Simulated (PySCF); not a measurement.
# CuF (fluorocopper) at B3LYP/6-31G(d) (spherical functions)

Wanted: a single-point energy of CuF (fluorocopper). The job is set up through a Python script.

The results are computed with PySCF 2.14.0.

2 further runs of the same task are left out: 2 set aside as unsound or not needed.

## Step 1: The structure to begin with

CuF has 2 atoms, charge 0, and is taken as a singlet. As SMILES, `[F][Cu]`. The shape is that of a PBE0-D4/def2-TZVP optimisation.

Bond lengths: F1–Cu2 1.765 Å.

## Step 2: The energy at B3LYP/6-31G(d) (spherical functions)

input.py

```python
# [F][Cu]
from pyscf import gto, dft

molecule = gto.M(
    atom='''
F      1.419203    -0.508223     0.712578
Cu    -1.419203     0.508223    -0.712578
''',
    verbose=4,
    max_memory=1860,
    charge=0,
    basis='6-31g*',
    unit='bohr',
)

calc0 = dft.RKS(molecule, xc='b3lyp')
calc0.grids.level = 5
calc0.conv_tol = 1e-10
calc0.kernel()
if not calc0.converged:
    calc0 = calc0.newton().run(calc0.mo_coeff, calc0.mo_occ)

etot = calc0.e_tot
print(f'total energy: {etot:.8f} hartree')
```

Launch:

```bash
OMP_NUM_THREADS=1 python input.py
```

**Question.** What will come out? Wanted: total energy; dipole moment; HOMO energy; LUMO energy; HOMO–LUMO gap.

**Answer.** As computed:

Level: B3LYP/6-31G* (spherical functions).

| quantity | value |
| --- | --- |
| total energy | -1740.05635 Eh |
| dipole moment | 4.11 D |
| HOMO energy | -6.12 eV |
| LUMO energy | -3.05 eV |
| HOMO–LUMO gap | 3.07 eV |

In words: The measured dipole moment is 5.77 D (NIST CCCBDB); the computed value is 1.66 D (29 %) too low.

**Sources of the measured values.**

NIST CCCBDB quotes, for the gas: dipole moment 5.77 D.

Cost: the PySCF run behind this (2 atoms in its input) took 3.9 s of wall time on one thread of Arm Neoverse V2. The host was shared with other jobs.
